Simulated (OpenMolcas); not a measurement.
# Rh⁴⁺ among point charges: CASSCF and CASPT2 levels and susceptibility, part 2 of 2

Aim: the splitting of the states of Rh⁴⁺ in the field of 4 point charges, its lowest levels with spin-orbit coupling and its magnetic susceptibility.

OpenMolcas 26.06; ANO-RCC-VTZP, DKH2, active space 5 electrons in 5 orbitals (4d), orbitals: per spin and parity. Surroundings: 4 point charges of -1.5 e arranged as a tetrahedron (Td), 2.04 Å from the ion. Earlier steps stand in the parts before.

## (7) CASPT2: IPEA 0.25, imaginary shift 0.1 (closed shells correlated: 4s 4p)

a.inp

```
>>> COPY JOB001 $Project.JobIph
&CASPT2
Multistate=1 1
Frozen=14
IPEA=0.25
Imaginary=0.1
MaxIter=60
WThr=0.0 0.3 0.05
PrWF=0.5
NoMix
>>> COPY JOB002 $Project.JobIph
&CASPT2
Multistate=24 1 2 3 4 5 6 7 8 9 10 11 12 13 14 15 16 17 18 19 20 21 22
23 24
NoMult
Frozen=14
IPEA=0.25
Imaginary=0.1
MaxIter=60
WThr=0.0 0.3 0.05
PrWF=0.5
NoMix
>>> COPY JOB003 $Project.JobIph
&CASPT2
Multistate=75 1 2 3 4 5 6 7 8 9 10 11 12 13 14 15 16 17 18 19 20 21 22
23 24 25 26 27 28 29 30 31 32 33 34 35 36 37 38 39 40 41 42 43 44 45 46
47 48 49 50 51 52 53 54 55 56 57 58 59 60 61 62 63 64 65 66 67 68 69 70
71 72 73 74 75
NoMult
Frozen=14
IPEA=0.25
Imaginary=0.1
MaxIter=60
WThr=0.0 0.3 0.05
PrWF=0.5
NoMix
```

Started as:

```bash
OMP_NUM_THREADS=1 MOLCAS_MEM=1689 MOLCAS_PROJECT=a pymolcas a.inp > a.log
```

Standard output:

```text
Orbital specifications:
      -----------------------

      Symmetry species                           1
                                                 a
      Frozen orbitals                           14
      Inactive orbitals                          4
      Active orbitals                            5
      Secondary orbitals                        45
      Deleted orbitals                           0
      Number of basis functions                 68
Type of calculation                        SS-CASPT2
      Fock operator                              state-specific
      IPEA shift                                 0.25
      Real shift                                 0.00
      Imaginary shift                            0.10
      The input orbitals will be transformed to quasi-canonical
Reference energy:       -4783.2144345876
      E2 (Non-variational):      -0.3640458918
      Shift correction:          -0.0000980025
      E2 (Variational):          -0.3641438944
      Total energy:           -4783.5785784820
      Residual norm:              0.0000001700
      Reference weight:           0.94732
      Contributions to the CASPT2 correlation energy
      Active & Virtual Only:         -0.0656062988
      One Inactive Excited:          -0.1903486180
      Two Inactive Excited:          -0.1080909751
::    CASPT2 Root  1     Total energy:  -4783.57857848
Orbital specifications:
      -----------------------

      Symmetry species                           1
                                                 a
      Frozen orbitals                           14
      Inactive orbitals                          4
      Active orbitals                            5
      Secondary orbitals                        45
      Deleted orbitals                           0
      Number of basis functions                 68
Type of calculation                        SS-CASPT2
      Fock operator                              state-specific
      IPEA shift                                 0.25
      Real shift                                 0.00
      Imaginary shift                            0.10
      The input orbitals will be transformed to quasi-canonical
Reference energy:       -4783.0777866577
      E2 (Non-variational):      -0.3795533848
      Shift correction:          -0.0001098650
      E2 (Variational):          -0.3796632498
      Total energy:           -4783.4574499074
      Residual norm:              0.0000000633
      Reference weight:           0.94407
      Contributions to the CASPT2 correlation energy
      Active & Virtual Only:         -0.0739929104
      One Inactive Excited:          -0.1971784137
      Two Inactive Excited:          -0.1083820607
Reference energy:       -4783.0777866577
      E2 (Non-variational):      -0.3793820060
      Shift correction:          -0.0001095261
      E2 (Variational):          -0.3794915321
      Total energy:           -4783.4572781897
      Residual norm:              0.0000000638
      Reference weight:           0.94414
      Contributions to the CASPT2 correlation energy
      Active & Virtual Only:         -0.0739099743
      One Inactive Excited:          -0.1971061422
      Two Inactive Excited:          -0.1083658895
::    CASPT2 Root  1     Total energy:  -4783.45744991
::    CASPT2 Root  2     Total energy:  -4783.45727819
::    CASPT2 Root  3     Total energy:  -4783.45715939
::    CASPT2 Root  4     Total energy:  -4783.45559010
::    CASPT2 Root  5     Total energy:  -4783.45614634
::    CASPT2 Root  6     Total energy:  -4783.45597846
::    CASPT2 Root  7     Total energy:  -4783.45606669
::    CASPT2 Root  8     Total energy:  -4783.45603381
::    CASPT2 Root  9     Total energy:  -4783.45600178
::    CASPT2 Root 10     Total energy:  -4783.43281671
::    CASPT2 Root 11     Total energy:  -4783.43310545
::    CASPT2 Root 12     Total energy:  -4783.43309675
::    CASPT2 Root 13     Total energy:  -4783.43351051
::    CASPT2 Root 14     Total energy:  -4783.43364937
::    CASPT2 Root 15     Total energy:  -4783.43362105
::    CASPT2 Root 16     Total energy:  -4783.43352847
::    CASPT2 Root 17     Total energy:  -4783.43347517
::    CASPT2 Root 18     Total energy:  -4783.37900594
::    CASPT2 Root 19     Total energy:  -4783.37769779
::    CASPT2 Root 20     Total energy:  -4783.37787305
::    CASPT2 Root 21     Total energy:  -4783.37800190
::    CASPT2 Root 22     Total energy:  -4783.37671129
::    CASPT2 Root 23     Total energy:  -4783.37664695
::    CASPT2 Root 24     Total energy:  -4783.37664170
Orbital specifications:
      -----------------------

      Symmetry species                           1
                                                 a
      Frozen orbitals                           14
      Inactive orbitals                          4
      Active orbitals                            5
      Secondary orbitals                        45
      Deleted orbitals                           0
      Number of basis functions                 68
Type of calculation                        SS-CASPT2
      Fock operator                              state-specific
      IPEA shift                                 0.25
      Real shift                                 0.00
      Imaginary shift                            0.10
      The input orbitals will be transformed to quasi-canonical
Reference energy:       -4783.0179232306
      E2 (Non-variational):      -0.3815124699
      Shift correction:          -0.0001079057
      E2 (Variational):          -0.3816203756
      Total energy:           -4783.3995436061
      Residual norm:              0.0000000336
      Reference weight:           0.94400
      Contributions to the CASPT2 correlation energy
      Active & Virtual Only:         -0.0709521491
      One Inactive Excited:          -0.2075523782
      Two Inactive Excited:          -0.1030079426
Reference energy:       -4783.0179232306
      E2 (Non-variational):      -0.3815024649
      Shift correction:          -0.0001078917
      E2 (Variational):          -0.3816103566
      Total energy:           -4783.3995335872
      Residual norm:              0.0000000336
      Reference weight:           0.94400
      Contributions to the CASPT2 correlation energy
      Active & Virtual Only:         -0.0709483606
      One Inactive Excited:          -0.2075469726
      Two Inactive Excited:          -0.1030071317
::    CASPT2 Root  1     Total energy:  -4783.39954361
::    CASPT2 Root  2     Total energy:  -4783.39953359
::    CASPT2 Root  3     Total energy:  -4783.39947063
::    CASPT2 Root  4     Total energy:  -4783.39863506
::    CASPT2 Root  5     Total energy:  -4783.39914466
::    CASPT2 Root  6     Total energy:  -4783.39928875
::    CASPT2 Root  7     Total energy:  -4783.39928110
::    CASPT2 Root  8     Total energy:  -4783.39881563
::    CASPT2 Root  9     Total energy:  -4783.39839532
::    CASPT2 Root 10     Total energy:  -4783.39826283
::    CASPT2 Root 11     Total energy:  -4783.39799064
::    CASPT2 Root 12     Total energy:  -4783.39779065
::    CASPT2 Root 13     Total energy:  -4783.39805108
::    CASPT2 Root 14     Total energy:  -4783.38291597
::    CASPT2 Root 15     Total energy:  -4783.38319195
::    CASPT2 Root 16     Total energy:  -4783.38288730
::    CASPT2 Root 17     Total energy:  -4783.38064643
::    CASPT2 Root 18     Total energy:  -4783.38069216
::    CASPT2 Root 19     Total energy:  -4783.37372486
::    CASPT2 Root 20     Total energy:  -4783.37399969
::    CASPT2 Root 21     Total energy:  -4783.37402652
::    CASPT2 Root 22     Total energy:  -4783.37254865
::    CASPT2 Root 23     Total energy:  -4783.37017420
::    CASPT2 Root 24     Total energy:  -4783.37045866
::    CASPT2 Root 25     Total energy:  -4783.37045289
::    CASPT2 Root 26     Total energy:  -4783.35927035
::    CASPT2 Root 27     Total energy:  -4783.35929434
::    CASPT2 Root 28     Total energy:  -4783.35933382
::    CASPT2 Root 29     Total energy:  -4783.35911775
::    CASPT2 Root 30     Total energy:  -4783.35938902
```

This run: 32 s of run time, 1 thread of Arm Neoverse V1, shared host.

SS-CASPT2: lowest energy less the reference's lowest, -0.3641 hartree; reference weights 0.934 to 0.947.

States without spin-orbit coupling:

| state | degeneracy | E (cm-1) | free-ion L (%) |
| --- | --- | --- | --- |
| 6A1 | 1 | 0 | S (100) |
| 4T1 | 3 | 26618 | G (93) |
| 4T2 | 3 | 26889 | G (100) |
| 4E | 2 | 26899 | G (100) |
| 4A1 | 1 | 26993 | G (100) |
| 4T2 | 3 | 31820 | D (99) |
| 4E | 2 | 31841 | D (100) |
| 4T1 | 3 | 31949 | P (93) |
| 2T2 | 3 | 39300 | I (94) |
| 2T1 | 3 | 39361 | I (97) |
| 2A2 | 1 | 39493 | I (96) |
| 2T2 | 3 | 39525 | I (98) |
| 2A1 | 1 | 39621 | I (100) |
| 2E | 2 | 39656 | I (99) |
| 2T2 | 3 | 42925 | D (67) |
| 2E | 2 | 43436 | D (94) |
| 4A2 | 1 | 43801 | F (100) |
| 4T1 | 3 | 44053 | F (100) |
| 4T2 | 3 | 44315 | F (99) |
| 2T1 | 3 | 44918 | F (94) |
| 2A2 | 1 | 45218 | F (96) |
| 2T2 | 3 | 45698 | F (61) |
| 2A1 | 1 | 47753 | G (100) |
| 2T1 | 3 | 48126 | H (85) |

With spin-orbit coupling:

```csv
E (cm-1),Degeneracy,Label,2S+1,g
0,6,,6,
26170,4,Γ8,4,
26520,2,Γ7,4,1.86 1.86 1.86
26530,2,Γ6,4,0.57 0.57 0.57
26570,4,Γ8,4,
26650,2,Γ7,4,1.73 1.73 1.73
26820,4,Γ8,4,
26830,2,Γ6,4,0.27 0.27 0.27
26870,4,Γ8,4,
26920,2,Γ7,4,0.90 0.90 0.90
26970,2,Γ6,4,3.54 3.54 3.54
27010,4,Γ8,4,
27110,4,Γ8,4,
29440,2,Γ7,4,2.35 2.35 2.35
29600,4,Γ8,4,
30050,4,Γ8,4,
31020,2,Γ6,4,1.40 1.40 1.40
31460,2,Γ7,4,4.23 4.23 4.23
31770,4,Γ8,4,
31950,2,Γ6,4,3.25 3.25 3.25
33260,2,Γ6,4,1.22 1.22 1.22
33870,4,Γ8,4,
33890,2,Γ7,4,2.48 2.48 2.48
34050,4,Γ8,4,
```

Powder χT (cm³ K/mol): 4.37 at 2 K, 4.37 at 5 K, 4.37 at 10 K, 4.37 at 20 K, 4.37 at 50 K, 4.37 at 100 K, 4.37 at 150 K, 4.37 at 200 K, 4.37 at 250 K, 4.37 at 300 K.

A ligand-field fit to the states below 45000 cm-1 gives 10Dq = -1484 cm-1, B = 784 cm-1 and C = 3781 cm-1 (C/B = 4.82), with a deviation of 512 cm-1.

## (8) The methods side by side

A. CASSCF
B. SS-CASPT2, IPEA 0.25, imaginary shift 0.1 (closed shells correlated: 4s 4p)

| method | ground state | first gap with spin-orbit (cm-1) | χT at 300 K |
| --- | --- | --- | --- |
| A | 6A1 | 29665.9 | 4.37 |
| B | 6A1 | 26166.2 | 4.37 |

## (9) Outcome

The summary covers parts 1 to 2.

```
                 quantity                                                                        value
                   method  SS-CASPT2, IPEA 0.25, imaginary shift 0.1 (closed shells correlated: 4s 4p)
   spin-free ground state                                              6A1, 1-fold in its orbital part
             lowest level                                                                       6-fold
               next level                                                                 26166.2 cm⁻¹
              χT at 300 K                                                               4.37 cm³ K/mol
effective moment at 300 K                                                                      5.91 μB
```

Cost by method:

| method | time of its own steps | time with the reference |
| --- | --- | --- |
| A. CASSCF | 42 s | 42 s |
| B. SS-CASPT2, IPEA 0.25, imaginary shift 0.1, +4s 4p | 32 s | 74 s |

Times are of one thread on a shared host.

In words: The spin-free ground state (6A1) comes to 100 % from free-ion S terms and keeps the highest spin of the shell. χT at 300 K is 4.37, against 4.39 cm³ K/mol for the spin alone, as a half-filled shell (L = 0) has no orbital moment. An active space of the d shell alone favours high spin; real ions in strong fields can be low spin. A ligand-field fit to the states below 45000 cm-1 gives 10Dq = -1484 cm-1, B = 784 cm-1 and C = 3781 cm-1 (C/B = 4.82), with a deviation of 512 cm-1. CASPT2 does not keep the components of a term degenerate, and the means are used. The field of point charges can differ much from that of real complexes. This is an electrostatic model: the charges have no orbitals.
